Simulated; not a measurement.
Debugging a projected density of states of MgCu2S2, space group R3m (unnamed code through its Python package).

`POSCAR_mgcu2s2`
```text
MgCu2S2
1.0
   1.94029854    1.12023188    6.78632095
  -1.94029854    1.12023188    6.78632095
   0.00000000   -2.24046376    6.78632095
Mg Cu S
1 2 2
Direct
   0.37760624    0.37760624    0.37760624
   0.60757698    0.60757698    0.60757698
   0.15669845    0.15669845    0.15669845
   0.98675351    0.98675351    0.98675351
   0.49557148    0.49557148    0.49557148
```

`mgcu2s2_pdos.py`
```python
"""Projected density of states of MgCu2S2."""

import warnings

import dft as az
from ase.io import read
import numpy as np


def main() -> None:
    warnings.simplefilter("ignore", az.DeckWarning)

    atoms = read("POSCAR_mgcu2s2", format="vasp")
    crystal = az.Crystal.from_ase(atoms)

    base = (
        crystal.calculation()
        .functional("pbesol")
        .kpoints(mesh=(6, 6, 6))
        .occupations("Fixed")
        .scf(tolerance=1e-10)
        .scf(extra_bands=16)
        .density_of_states(projected=True, energy_step=0.05)
    )
    def show(event):
        row = event["data"]
        if event["event"] == "scf_iter" and row.get("harris_foulkes_ev") is not None:
            print(f"  iteration {row['iter']:3d}  Harris-Foulkes {row['harris_foulkes_ev']:.5f} eV  residual {row['dr2_ev']:.2e}")


    outcome = base.session().plan().execute(on_event=show)
    rep = outcome.report

    dos = outcome.density_of_states()
    energy = np.asarray(dos.energies_ev) - dos.fermi_ev
    curves = {}
    for site in outcome.projected_density_of_states().sites:
        for shell in site.shells:
            weight = sum(np.sum(curve.g_bin_mean_per_ev, axis=0) for curve in shell.curves)
            name = f"{site.species} {shell.label}"
            curves[name] = curves.get(name, 0) + weight

    step = energy[1] - energy[0]
    windows = [(-8, -4), (-4, 0), (0, 4)]
    print("states by shell in windows of E - E_F (eV):", windows)
    for name, g in curves.items():
        print(f"{name:8s}", " ".join(f"{step * g[(energy >= a) & (energy < b)].sum():8.3f}" for a, b in windows))
    filled = (energy < 0) & (energy > -8)
    for name, g in curves.items():
        if g[filled].sum() * step > 0.5:
            print(f"centre of {name}: {np.average(energy[filled], weights=g[filled]):.2f} eV")


if __name__ == "__main__":
    main()
```

`python mgcu2s2_pdos.py` gives:
```text
  iteration   1  Harris-Foulkes -16862.11396 eV  residual 5.91e-02
  iteration   2  Harris-Foulkes -16862.10485 eV  residual 3.39e-02
  iteration   3  Harris-Foulkes -16862.09806 eV  residual 9.59e-03
RunWarning: iter 3: σ=0 fill of 30 bands saw a band overlap (occupied 9.2620 eV > unoccupied 9.2565 eV) — on an unconverged iterate often a transient of an unconverged empty band; one that stands at the close is told there (band_overlap_at_count); if the run fails to converge, the spectrum is likely genuinely metallic [...]
  iteration   4  Harris-Foulkes -16862.09629 eV  residual 2.04e-03
  iteration   5  Harris-Foulkes -16862.09664 eV  residual 6.07e-03
  iteration   6  Harris-Foulkes -16862.09606 eV  residual 3.82e-04
  iteration   7  Harris-Foulkes -16862.09601 eV  residual 4.64e-05
  iteration   8  Harris-Foulkes -16862.09602 eV  residual 3.20e-06
  iteration   9  Harris-Foulkes -16862.09602 eV  residual 1.89e-07
  iteration  10  Harris-Foulkes -16862.09602 eV  residual 5.39e-08
  iteration  11  Harris-Foulkes -16862.09602 eV  residual 4.84e-09
  iteration  12  Harris-Foulkes -16862.09602 eV  residual 1.14e-08
  iteration  13  Harris-Foulkes -16862.09602 eV  residual 5.70e-10
  iteration  14  Harris-Foulkes -16862.09602 eV  residual 1.69e-11
RunWarning: a fill by count may have filled part of one level: at k-index 13 the highest filled band, 9.234820 eV, and the lowest empty band, 9.234820 eV, stand 1.421e-14 eV apart, within the solve's uncertainty, 1.000e-5 eV. If they are one level, whatever splits it, however little, can move the result. A smearing [...]
RunWarning: the bands overlap at the fill by count (30 filled at each k-point of a channel): the highest filled level, 9.250018 eV at k-index 0, stands 0.0152 eV over the lowest empty one, 9.234820 eV at k-index 13, so that a fill of the lowest levels lies lower and no gap is reported. A metal, or a carrier in a [...]
states by shell in windows of E - E_F (eV): [(-8, -4), (-4, 0), (0, 4)]
Mg 2S       0.001    0.000    0.001
Mg 3S       0.321    0.106    0.886
Mg 2P       0.001    0.000    0.000
Cu 3S       0.003    0.000    0.002
Cu 4S       0.703    0.253    1.467
Cu 3P       0.009    0.003    0.001
Cu 3D       2.706   16.850    0.201
S 3S        0.101    0.162    0.322
S 3P        8.000    2.264    0.827
centre of Cu 4S: -5.16 eV
centre of Cu 3D: -2.85 eV
centre of S 3P: -4.67 eV
```
(Warnings from the package without file and line, shortened.)

The script ran to its end, but the result can't be trusted. Why?

The fault: fixed occupations, though the bands overlap at this level of theory. The change:

```diff
--- before
+++ after
@@ -19,3 +19,3 @@
         .kpoints(mesh=(6, 6, 6))
-        .occupations("Fixed")
+        .occupations("fermi_dirac", width=0.1)
         .scf(tolerance=1e-10)
```

After the fix:

```console
$ python mgcu2s2_pdos.py
  iteration   1  Harris-Foulkes -16862.11935 eV  residual 5.52e-02
  iteration   2  Harris-Foulkes -16862.11126 eV  residual 3.27e-02
  iteration   3  Harris-Foulkes -16862.10457 eV  residual 8.13e-03
  iteration   4  Harris-Foulkes -16862.10272 eV  residual 1.05e-03
  iteration   5  Harris-Foulkes -16862.10260 eV  residual 5.35e-04
  iteration   6  Harris-Foulkes -16862.10250 eV  residual 3.74e-05
  iteration   7  Harris-Foulkes -16862.10251 eV  residual 7.75e-06
  iteration   8  Harris-Foulkes -16862.10251 eV  residual 1.41e-06
  iteration   9  Harris-Foulkes -16862.10251 eV  residual 1.80e-07
  iteration  10  Harris-Foulkes -16862.10251 eV  residual 1.32e-08
  iteration  11  Harris-Foulkes -16862.10251 eV  residual 6.04e-10
  iteration  12  Harris-Foulkes -16862.10251 eV  residual 2.37e-10
  iteration  13  Harris-Foulkes -16862.10251 eV  residual 3.16e-11
states by shell in windows of E - E_F (eV): [(-8, -4), (-4, 0), (0, 4)]
Mg 2S       0.001    0.000    0.001
Mg 3S       0.321    0.106    0.905
Mg 2P       0.001    0.000    0.000
Cu 3S       0.003    0.000    0.002
Cu 4S       0.703    0.253    1.517
Cu 3P       0.009    0.003    0.001
Cu 3D       2.705   16.851    0.204
S 3S        0.101    0.162    0.325
S 3P        8.002    2.263    0.855
centre of Cu 4S: -5.26 eV
centre of Cu 3D: -2.95 eV
centre of S 3P: -4.77 eV
```

Caveats:
- Absolute energies stand on the zero of these potentials, so only differences at equal settings mean something. A total without «per atom» is that of the whole cell that was run.
- The run is spin-unpolarised.
- The mesh is modest for a metal, so energies can be off by several to tens of meV an atom and pressures by half a GPa or more; differences at equal mesh fare better.
- This cell is a computed structure, which may not be the phase found in nature.
- Curves are summed over the cell's atoms. Only shells that the potentials hold have channels, so projections don't add up to the total, least of all where a shell is missing (p of most metals); heights and places of peaks move with the mesh.
- The density of states is complete only as far up as bands were computed.
- A band centre counts only the states inside the window taken.
- Timing: 18 s on 1 thread of Arm Neoverse V2 (shared host), peak memory 0.48 GiB.
